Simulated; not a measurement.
# Se³⁺ in [Ar] 3d10 4s2 4p1: an all-electron calculation

Wanted: eigenvalues, radial structure and energy terms of the selenium ion Se3+.

Program: a radial shooting solver on a logarithmic mesh, Libxc functionals. Level of theory: Dirac Kohn-Sham, Wu-Cohen GGA, spin-unpolarised, spherical densities, point nucleus; open shells are shared between the two j in proportion to 2j + 1. These are calculated values, not measurements, unless marked.

**1. The system**

* element: selenium (Z = 34)
* charge: +3
* electrons: 31
* configuration: [Ar] 3d10 4s2 4p1

The outer shells:

Se³⁺
```
[Ar] core
3d [↑↓][↑↓][↑↓][↑↓][↑↓]
4s [↑↓]
4p [↑ ][  ][  ]
```

**2. The run**

Input:

```text
Z 34
configuration [Ar] 3d10 4s2 4p1
relativity Dirac
functional wc,pbe
spin unpolarised
j_filling average
nucleus point
c 137.035999084
```

Launch:

```bash
$ python run_ks.py task.json out
```

This one command runs every case of the session in turn.

**Question.** What will this run give?

**Answer**, as computed:

```
                        quantity                   value
                    total energy     -2427.31295 hartree
exchange-correlation share of it                  3.56 %
                            −T/E                  1.0240
          highest occupied level       4p3/2, -36.321 eV
    most extended occupied level  4p3/2, <r> = 1.88 bohr
 radius at density 0.001 e/bohr³               3.27 bohr
    maxima of the radial density                       3
         ionisation energy, NIST        42.947 (exp.) eV
```

**Reading.** The radial density shows 3 maxima for 4 occupied principal shells; where shells overlap, one shows as a shoulder or not at all. Relativity lifts −T/E to 1.024. Minus the highest eigenvalue, 36.321 eV, is 85 % of the tabulated ionisation energy (42.947 eV); the potential of a semilocal functional falls off too fast, so its top eigenvalue is too shallow. Spin polarisation and multiplet splitting are left out. Sharing an open shell by 2j + 1 raises it above the true ground level by a part of the spin-orbit splitting, which enters the differences from NIST.

**Sources of the measured values.**

From NIST: ionisation energy of Se³⁺ 42.947 eV.

Time and hardware: the run behind this took 0.15 s of wall time on one thread of Arm Neoverse N1. The host was shared with other jobs, which can slow a run.
